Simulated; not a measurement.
# BGeHCl (quartet): RPA-PBE over a scan of the distance B2–Ge3, cc-pVDZ

Aim: run BGeHCl (quartet) with these functionals over a scan of the distance B2–Ge3, and hold them against the top wave-function level at the same points.

Program: an electronic-structure code, Gaussian basis. Level of theory: cc-pVDZ, all electrons in the functionals, frozen cores in the correlation of double hybrids and RPA. These are calculated values, not measurements.

Plan: RPA-PBE, at 1.643 Å; 1.832 Å; 2.007 Å; 2.201 Å; 2.449 Å; 2.714 Å; 3.225 Å; 3.789 Å; 4.484 Å; 5.362 Å; 6.812 Å.

## (1) What is computed

The geometry derives from a PBE0/def2-TZVP stationary point (not a proven minimum). One bond is set to the value named and the two fragments are kept rigid. No spin-orbit coupling is included. The filled d shell of Ge counts as core when cores are frozen.

4 atoms, charge 0, spin multiplicity 4.

Atoms are counted from 1 here; the program's logs count them from 0.

Bond lengths: Cl1–B2 1.724 Å, B2–Ge3 2.007 Å, Ge3–H4 1.547 Å. Angles: Cl1–B2–Ge3 123.1°, B2–Ge3–H4 123.1°.

No dispersion term is added.

The geometry shown and the zero of energy belong to the point 2.007 Å. The yardstick, UCCSDT(Q), and other wave-function levels (R restricted, U unrestricted, valence and pair active spaces) come from earlier runs.

## (2) RPA-PBE, 1.643 Å

The input, in.yaml:

```yaml
crystal:
  periodic: [false, false, false]
  atoms:
    - {symbol: Cl, position_ang: [0.000000, -0.198712, 1.959368]}
    - {symbol: B, position_ang: [0.000000, 0.694684, 0.484486]}
    - {symbol: Ge, position_ang: [0.000000, -0.017304, -0.996231]}
    - {symbol: H, position_ang: [0.000000, 0.785449, -2.318615]}
basis:
  gaussian: {orbitals: cc-pVDZ}
magnetization: {spin_polarized: true, initial_magnetization: 3}
hamiltonian: {xc: {name: PBE}}
correlation: {method: rpa, electrons: outside_noble_gas}
```

Command:

```
> dft run in.yaml --threads 1 --pin off --events-out ev --progress --plain --max-ram 2393MiB
```

The program printed:

```text
Functional definition: PBE
  name "PBE"
  cite "Perdew, Burke & Ernzerhof, Phys. Rev. Lett. 77, 3865 (1996) doi:10.1103/PhysRevLett.77.3865"
  parent pbe
  parameter kappa = 0.804
  parameter beta = 0.06672455060314922
  exchange = pbe_x(kappa = kappa, mu = beta*pi^2/3)
  correlation = pbe_c(beta = beta)
698 factors; integrals over basis functions are off by at most 1.0e-3 eV
mean field evaluation 1: about -69707.5937 eV, gradient 2.8e1 eV
mean field evaluation 2: about -69707.5913 eV, gradient 2.8e1 eV
mean field evaluation 4: about -69712.7391 eV, gradient 3.6e0 eV
mean field evaluation 8: about -69712.8656 eV, gradient 1.5e-1 eV
mean field evaluation 16: about -69712.8658 eV, gradient 1.4e-5 eV
mean field -69712.86577229 eV, -2561.9005640540 hartree, gradient 4.7e-6 eV, S^2 3.753659; 0 other end points of the search recorded, 0 dependent functions left out
20 core orbitals not correlated: weight in the atoms' cores, before any rotation towards them, 0.996 or more for the frozen orbitals, at most 0.002 for the correlated occupied ones
reference -69658.94966877 eV, -2559.9191837954 hartree; 9, 6 occupied and 35, 38 virtual orbitals, 698 factors
Total energy: -69671.40036481 eV, -2560.3767384354 hartree
```

Run time: 3 s. Hardware: 1 thread of Arm Neoverse V1, shared host.

From the report: ⟨S²⟩ of the determinant 3.754 (pure quartet: 3.75).

## (3) RPA-PBE, 1.832 Å

The input, in.yaml:

```yaml
crystal:
  periodic: [false, false, false]
  atoms:
    - {symbol: Cl, position_ang: [0.000000, -0.148409, 2.063983]}
    - {symbol: B, position_ang: [0.000000, 0.744987, 0.589101]}
    - {symbol: Ge, position_ang: [0.000000, -0.048904, -1.061948]}
    - {symbol: H, position_ang: [0.000000, 0.753849, -2.384332]}
basis:
  gaussian: {orbitals: cc-pVDZ}
magnetization: {spin_polarized: true, initial_magnetization: 3}
hamiltonian: {xc: {name: PBE}}
correlation: {method: rpa, electrons: outside_noble_gas}
```

Launched as before.

The program printed (excerpt; [...] marks lines left out):

```text
Functional definition: PBE
  name "PBE"
  cite "Perdew, Burke & Ernzerhof, Phys. Rev. Lett. 77, 3865 (1996) doi:10.1103/PhysRevLett.77.3865"
  parent pbe
[...]
698 factors; integrals over basis functions are off by at most 1.0e-3 eV
[...]
mean field -69714.24645417 eV, -2561.9513031774 hartree, gradient 2.6e-6 eV, S^2 3.753797; 0 other end points of the search recorded, 0 dependent functions left out
20 core orbitals not correlated: weight in the atoms' cores, before any rotation towards them, 0.998 or more for the frozen orbitals, at most 0.001 for the correlated occupied ones
reference -69660.49968086 eV, -2559.9761456890 hartree; 9, 6 occupied and 35, 38 virtual orbitals, 698 factors
Total energy: -69672.99152606 eV, -2560.4352125329 hartree
```

It took 3.1 s on 1 thread of Arm Neoverse V1, shared host.

From the report: ⟨S²⟩ of the determinant 3.754 (pure quartet: 3.75).

## (4) RPA-PBE, 2.007 Å

The input, in.yaml:

```yaml
crystal:
  periodic: [false, false, false]
  atoms:
    - {symbol: Cl, position_ang: [0.000000, -0.101777, 2.160962]}
    - {symbol: B, position_ang: [0.000000, 0.791619, 0.686080]}
    - {symbol: Ge, position_ang: [0.000000, -0.078196, -1.122868]}
    - {symbol: H, position_ang: [0.000000, 0.724557, -2.445252]}
basis:
  gaussian: {orbitals: cc-pVDZ}
magnetization: {spin_polarized: true, initial_magnetization: 3}
hamiltonian: {xc: {name: PBE}}
correlation: {method: rpa, electrons: outside_noble_gas}
```

The command is unchanged.

The program printed (excerpt; [...] marks lines left out):

```text
Functional definition: PBE
  name "PBE"
  cite "Perdew, Burke & Ernzerhof, Phys. Rev. Lett. 77, 3865 (1996) doi:10.1103/PhysRevLett.77.3865"
  parent pbe
[...]
698 factors; integrals over basis functions are off by at most 1.1e-3 eV
[...]
mean field -69714.57298713 eV, -2561.9633030424 hartree, gradient 3.3e-6 eV, S^2 3.753983; 0 other end points of the search recorded, 0 dependent functions left out
20 core orbitals not correlated: weight in the atoms' cores, before any rotation towards them, 0.999 or more for the frozen orbitals, at most 0.001 for the correlated occupied ones
reference -69660.84941495 eV, -2559.9889981797 hartree; 9, 6 occupied and 35, 38 virtual orbitals, 698 factors
Total energy: -69673.42763207 eV, -2560.4512391329 hartree
```

Run time: 3.1 s. Hardware: 1 thread of Arm Neoverse V1, shared host.

From the report: ⟨S²⟩ of the determinant 3.754 (pure quartet: 3.75).

## (5) RPA-PBE, 2.201 Å

The input, in.yaml:

```yaml
crystal:
  periodic: [false, false, false]
  atoms:
    - {symbol: Cl, position_ang: [0.000000, -0.050198, 2.268231]}
    - {symbol: B, position_ang: [0.000000, 0.843198, 0.793349]}
    - {symbol: Ge, position_ang: [0.000000, -0.110597, -1.190252]}
    - {symbol: H, position_ang: [0.000000, 0.692156, -2.512636]}
basis:
  gaussian: {orbitals: cc-pVDZ}
magnetization: {spin_polarized: true, initial_magnetization: 3}
hamiltonian: {xc: {name: PBE}}
correlation: {method: rpa, electrons: outside_noble_gas}
```

Same command.

The program printed (excerpt; [...] marks lines left out):

```text
Functional definition: PBE
  name "PBE"
  cite "Perdew, Burke & Ernzerhof, Phys. Rev. Lett. 77, 3865 (1996) doi:10.1103/PhysRevLett.77.3865"
  parent pbe
[...]
698 factors; integrals over basis functions are off by at most 1.1e-3 eV
[...]
mean field -69714.44416693 eV, -2561.9585689872 hartree, gradient 2.5e-6 eV, S^2 3.754246; 0 other end points of the search recorded, 0 dependent functions left out
20 core orbitals not correlated: weight in the atoms' cores, before any rotation towards them, 0.999 or more for the frozen orbitals, at most 0.000 for the correlated occupied ones
reference -69660.63430324 eV, -2559.9810929703 hartree; 9, 6 occupied and 35, 38 virtual orbitals, 698 factors
Total energy: -69673.35512486 eV, -2560.4485745424 hartree
```

It took 3.2 s on 1 thread of Arm Neoverse V1, shared host.

From the report: ⟨S²⟩ of the determinant 3.754 (pure quartet: 3.75).

From 2.007 Å: +0.073 eV.

## (6) RPA-PBE, 2.449 Å

The input, in.yaml:

```yaml
crystal:
  periodic: [false, false, false]
  atoms:
    - {symbol: Cl, position_ang: [0.000000, 0.015808, 2.405504]}
    - {symbol: B, position_ang: [0.000000, 0.909204, 0.930622]}
    - {symbol: Ge, position_ang: [0.000000, -0.152061, -1.276484]}
    - {symbol: H, position_ang: [0.000000, 0.650692, -2.598868]}
basis:
  gaussian: {orbitals: cc-pVDZ}
magnetization: {spin_polarized: true, initial_magnetization: 3}
hamiltonian: {xc: {name: PBE}}
correlation: {method: rpa, electrons: outside_noble_gas}
```

The command is unchanged.

The program printed (excerpt; [...] marks lines left out):

```text
Functional definition: PBE
  name "PBE"
  cite "Perdew, Burke & Ernzerhof, Phys. Rev. Lett. 77, 3865 (1996) doi:10.1103/PhysRevLett.77.3865"
  parent pbe
[...]
699 factors; integrals over basis functions are off by at most 1.1e-3 eV
[...]
mean field -69713.99730813 eV, -2561.9421472292 hartree, gradient 6.3e-6 eV, S^2 3.754695; 0 other end points of the search recorded, 0 dependent functions left out
20 core orbitals not correlated: weight in the atoms' cores, before any rotation towards them, 0.999 or more for the frozen orbitals, at most 0.000 for the correlated occupied ones
reference -69659.96926832 eV, -2559.9566533876 hartree; 9, 6 occupied and 35, 38 virtual orbitals, 699 factors
Total energy: -69672.93149691 eV, -2560.4330065023 hartree
```

Wall time 3 s (1 thread of Arm Neoverse V1, shared host).

From the report: ⟨S²⟩ of the determinant 3.755 (pure quartet: 3.75).

From 2.007 Å: +0.496 eV.

## (7) RPA-PBE, 2.714 Å

The input, in.yaml:

```yaml
crystal:
  periodic: [false, false, false]
  atoms:
    - {symbol: Cl, position_ang: [0.000000, 0.086339, 2.552187]}
    - {symbol: B, position_ang: [0.000000, 0.979735, 1.077305]}
    - {symbol: Ge, position_ang: [0.000000, -0.196367, -1.368627]}
    - {symbol: H, position_ang: [0.000000, 0.606386, -2.691011]}
basis:
  gaussian: {orbitals: cc-pVDZ}
magnetization: {spin_polarized: true, initial_magnetization: 3}
hamiltonian: {xc: {name: PBE}}
correlation: {method: rpa, electrons: outside_noble_gas}
```

Launched as before.

The program printed (excerpt; [...] marks lines left out):

```text
Functional definition: PBE
  name "PBE"
  cite "Perdew, Burke & Ernzerhof, Phys. Rev. Lett. 77, 3865 (1996) doi:10.1103/PhysRevLett.77.3865"
  parent pbe
[...]
700 factors; integrals over basis functions are off by at most 1.2e-3 eV
[...]
mean field -69713.45578341 eV, -2561.9222465626 hartree, gradient 6.5e-6 eV, S^2 3.755285; 7 other end points of the search recorded, 0 dependent functions left out
20 core orbitals not correlated: weight in the atoms' cores, before any rotation towards them, 0.999 or more for the frozen orbitals, at most 0.000 for the correlated occupied ones
reference -69659.13716050 eV, -2559.9260739894 hartree; 9, 6 occupied and 35, 38 virtual orbitals, 700 factors
Total energy: -69672.40767776 eV, -2560.4137565037 hartree
```

Wall time 9.5 s (1 thread of Arm Neoverse V1, shared host).

From the report: ⟨S²⟩ of the determinant 3.755 (pure quartet: 3.75).

From 2.007 Å: +1.020 eV.

## (8) RPA-PBE, 3.225 Å

The input, in.yaml:

```yaml
crystal:
  periodic: [false, false, false]
  atoms:
    - {symbol: Cl, position_ang: [0.000000, 0.222344, 2.835035]}
    - {symbol: B, position_ang: [0.000000, 1.115740, 1.360153]}
    - {symbol: Ge, position_ang: [0.000000, -0.281802, -1.546306]}
    - {symbol: H, position_ang: [0.000000, 0.520951, -2.868690]}
basis:
  gaussian: {orbitals: cc-pVDZ}
magnetization: {spin_polarized: true, initial_magnetization: 3}
hamiltonian: {xc: {name: PBE}}
correlation: {method: rpa, electrons: outside_noble_gas}
```

Launched as before.

The program printed (excerpt; [...] marks lines left out):

```text
Functional definition: PBE
  name "PBE"
  cite "Perdew, Burke & Ernzerhof, Phys. Rev. Lett. 77, 3865 (1996) doi:10.1103/PhysRevLett.77.3865"
  parent pbe
[...]
700 factors; integrals over basis functions are off by at most 1.2e-3 eV
[...]
mean field -69712.59050712 eV, -2561.8904482458 hartree, gradient 3.7e-6 eV, S^2 3.756661; 10 other end points of the search recorded, 0 dependent functions left out
20 core orbitals not correlated: weight in the atoms' cores, before any rotation towards them, 0.999 or more for the frozen orbitals, at most 0.001 for the correlated occupied ones
reference -69657.76773434 eV, -2559.8757485060 hartree; 9, 6 occupied and 35, 38 virtual orbitals, 700 factors
Total energy: -69671.65183041 eV, -2560.3859796256 hartree
```

It took 18 s on 1 thread of Arm Neoverse V1, shared host.

From the report: ⟨S²⟩ of the determinant 3.757 (pure quartet: 3.75).

From 2.007 Å: +1.776 eV.

## (9) RPA-PBE, 3.789 Å

The input, in.yaml:

```yaml
crystal:
  periodic: [false, false, false]
  atoms:
    - {symbol: Cl, position_ang: [0.000000, 0.372455, 3.147220]}
    - {symbol: B, position_ang: [0.000000, 1.265851, 1.672338]}
    - {symbol: Ge, position_ang: [0.000000, -0.376099, -1.742413]}
    - {symbol: H, position_ang: [0.000000, 0.426654, -3.064797]}
basis:
  gaussian: {orbitals: cc-pVDZ}
magnetization: {spin_polarized: true, initial_magnetization: 3}
hamiltonian: {xc: {name: PBE}}
correlation: {method: rpa, electrons: outside_noble_gas}
```

Launched as before.

The program printed (excerpt; [...] marks lines left out):

```text
Functional definition: PBE
  name "PBE"
  cite "Perdew, Burke & Ernzerhof, Phys. Rev. Lett. 77, 3865 (1996) doi:10.1103/PhysRevLett.77.3865"
  parent pbe
[...]
700 factors; integrals over basis functions are off by at most 1.2e-3 eV
[...]
mean field -69712.06129295 eV, -2561.8709999835 hartree, gradient 6.7e-6 eV, S^2 3.764417; 10 other end points of the search recorded, 0 dependent functions left out
20 core orbitals not correlated: weight in the atoms' cores, before any rotation towards them, 0.998 or more for the frozen orbitals, at most 0.001 for the correlated occupied ones
reference -69657.94213362 eV, -2559.8821575614 hartree; 9, 6 occupied and 35, 38 virtual orbitals, 700 factors
Total energy: -69671.39128831 eV, -2560.3764048803 hartree
```

Wall time 18 s (1 thread of Arm Neoverse V1, shared host).

From the report: ⟨S²⟩ of the determinant 3.764 (pure quartet: 3.75).

From 2.007 Å: +2.036 eV.

## (10) RPA-PBE, 4.484 Å

The input, in.yaml:

```yaml
crystal:
  periodic: [false, false, false]
  atoms:
    - {symbol: Cl, position_ang: [0.000000, 0.557432, 3.531915]}
    - {symbol: B, position_ang: [0.000000, 1.450828, 2.057033]}
    - {symbol: Ge, position_ang: [0.000000, -0.492297, -1.984070]}
    - {symbol: H, position_ang: [0.000000, 0.310456, -3.306454]}
basis:
  gaussian: {orbitals: cc-pVDZ}
magnetization: {spin_polarized: true, initial_magnetization: 3}
hamiltonian: {xc: {name: PBE}}
correlation: {method: rpa, electrons: outside_noble_gas}
```

The command is unchanged.

The program printed (excerpt; [...] marks lines left out):

```text
Functional definition: PBE
  name "PBE"
  cite "Perdew, Burke & Ernzerhof, Phys. Rev. Lett. 77, 3865 (1996) doi:10.1103/PhysRevLett.77.3865"
  parent pbe
[...]
700 factors; integrals over basis functions are off by at most 1.2e-3 eV
[...]
mean field -69711.88541093 eV, -2561.8645364385 hartree, gradient 1.6e-6 eV, S^2 3.753390; 7 other end points of the search recorded, 0 dependent functions left out
20 core orbitals not correlated: weight in the atoms' cores, before any rotation towards them, 0.998 or more for the frozen orbitals, at most 0.001 for the correlated occupied ones
reference -69658.70578435 eV, -2559.9102212081 hartree; 9, 6 occupied and 35, 38 virtual orbitals, 700 factors
Total energy: -69671.47698347 eV, -2560.3795541194 hartree
```

Run time: 23 s. Hardware: 1 thread of Arm Neoverse V1, shared host.

From the report: ⟨S²⟩ of the determinant 3.753 (pure quartet: 3.75).

From 2.007 Å: +1.951 eV.

## (11) RPA-PBE, 5.362 Å

The input, in.yaml:

```yaml
crystal:
  periodic: [false, false, false]
  atoms:
    - {symbol: Cl, position_ang: [0.000000, 0.791116, 4.017905]}
    - {symbol: B, position_ang: [0.000000, 1.684512, 2.543023]}
    - {symbol: Ge, position_ang: [0.000000, -0.639092, -2.289358]}
    - {symbol: H, position_ang: [0.000000, 0.163661, -3.611742]}
basis:
  gaussian: {orbitals: cc-pVDZ}
magnetization: {spin_polarized: true, initial_magnetization: 3}
hamiltonian: {xc: {name: PBE}}
correlation: {method: rpa, electrons: outside_noble_gas}
```

The command is unchanged.

The program printed (excerpt; [...] marks lines left out):

```text
Functional definition: PBE
  name "PBE"
  cite "Perdew, Burke & Ernzerhof, Phys. Rev. Lett. 77, 3865 (1996) doi:10.1103/PhysRevLett.77.3865"
  parent pbe
[...]
700 factors; integrals over basis functions are off by at most 1.2e-3 eV
[...]
mean field -69711.84504658 eV, -2561.8630530762 hartree, gradient 1.3e-6 eV, S^2 3.751376; 17 other end points of the search recorded, 0 dependent functions left out
20 core orbitals not correlated: weight in the atoms' cores, before any rotation towards them, 0.998 or more for the frozen orbitals, at most 0.001 for the correlated occupied ones
reference -69658.95382830 eV, -2559.9193366553 hartree; 9, 6 occupied and 35, 38 virtual orbitals, 700 factors
Total energy: -69671.55832824 eV, -2560.3825434844 hartree
```

It took 61 s on 1 thread of Arm Neoverse V1, shared host.

From the report: ⟨S²⟩ of the determinant 3.751 (pure quartet: 3.75).

From 2.007 Å: +1.869 eV.

## (12) RPA-PBE, 6.812 Å

The input, in.yaml:

```yaml
crystal:
  periodic: [false, false, false]
  atoms:
    - {symbol: Cl, position_ang: [0.000000, 0.605243, 4.506338]}
    - {symbol: B, position_ang: [0.000000, 1.498639, 3.031456]}
    - {symbol: Ge, position_ang: [0.000000, -1.453317, -3.107705]}
    - {symbol: H, position_ang: [0.000000, -0.650564, -4.430089]}
basis:
  gaussian: {orbitals: cc-pVDZ}
magnetization: {spin_polarized: true, initial_magnetization: 3}
hamiltonian: {xc: {name: PBE}}
correlation: {method: rpa, electrons: outside_noble_gas}
```

The command is unchanged.

The program printed (excerpt; [...] marks lines left out):

```text
Functional definition: PBE
  name "PBE"
  cite "Perdew, Burke & Ernzerhof, Phys. Rev. Lett. 77, 3865 (1996) doi:10.1103/PhysRevLett.77.3865"
  parent pbe
[...]
700 factors; integrals over basis functions are off by at most 1.2e-3 eV
[...]
mean field -69711.83756635 eV, -2561.8627781826 hartree, gradient 1.7e-6 eV, S^2 3.751373; 7 other end points of the search recorded, 0 dependent functions left out
20 core orbitals not correlated: weight in the atoms' cores, before any rotation towards them, 0.998 or more for the frozen orbitals, at most 0.001 for the correlated occupied ones
reference -69659.05431099 eV, -2559.9230293259 hartree; 9, 6 occupied and 35, 38 virtual orbitals, 700 factors
Total energy: -69671.60796884 eV, -2560.3843677429 hartree
```

It took 20 s on 1 thread of Arm Neoverse V1, shared host.

From the report: ⟨S²⟩ of the determinant 3.751 (pure quartet: 3.75).

From 2.007 Å: +1.820 eV.

## (13) The comparison

The yardstick is UCCSDT(Q), where the cluster series has nearly closed. It comes from earlier runs at the same points. Energies in eV, counted from 2.007 Å; blanks weren't run or aren't comparable.

| level | 1.643 Å | 1.832 Å | 2.007 Å | 2.201 Å | 2.449 Å | 2.714 Å | 3.225 Å | 3.789 Å | 4.484 Å | 5.362 Å | 6.812 Å |
| --- | --- | --- | --- | --- | --- | --- | --- | --- | --- | --- | --- |
| UCCSDT(Q) | 1.978 | 0.412 | 0.000 | 0.098 | 0.554 |  |  |  |  |  |  |
| RPA-PBE | 2.027 | 0.436 | 0.000 | 0.073 | 0.496 | 1.020 | 1.776 | 2.036 | 1.951 | 1.869 | 1.820 |

Largest miss and mean time a point (UCCSDT(Q) took 2 min a point; shared hosts):

| level | largest miss (eV) | where | time a point |
| --- | --- | --- | --- |
| RPA-PBE | -0.058 | 2.449 Å | 15 s |

## (14) Summary of results

| quantity | value |
| --- | --- |
| span of the UCCSDT(Q) curve (points where it is known) | 1.978 eV |
| largest miss, RPA-PBE | -0.058 eV (2.449 Å) |

In words: Misses are known at 4 of 10 points at best, and only functionals with that many are ranked. RPA-PBE strays by up to 0.058 eV, at 2.449 Å. Functionals and the yardstick converge differently with the basis, so part of each miss in cc-pVDZ is the basis.
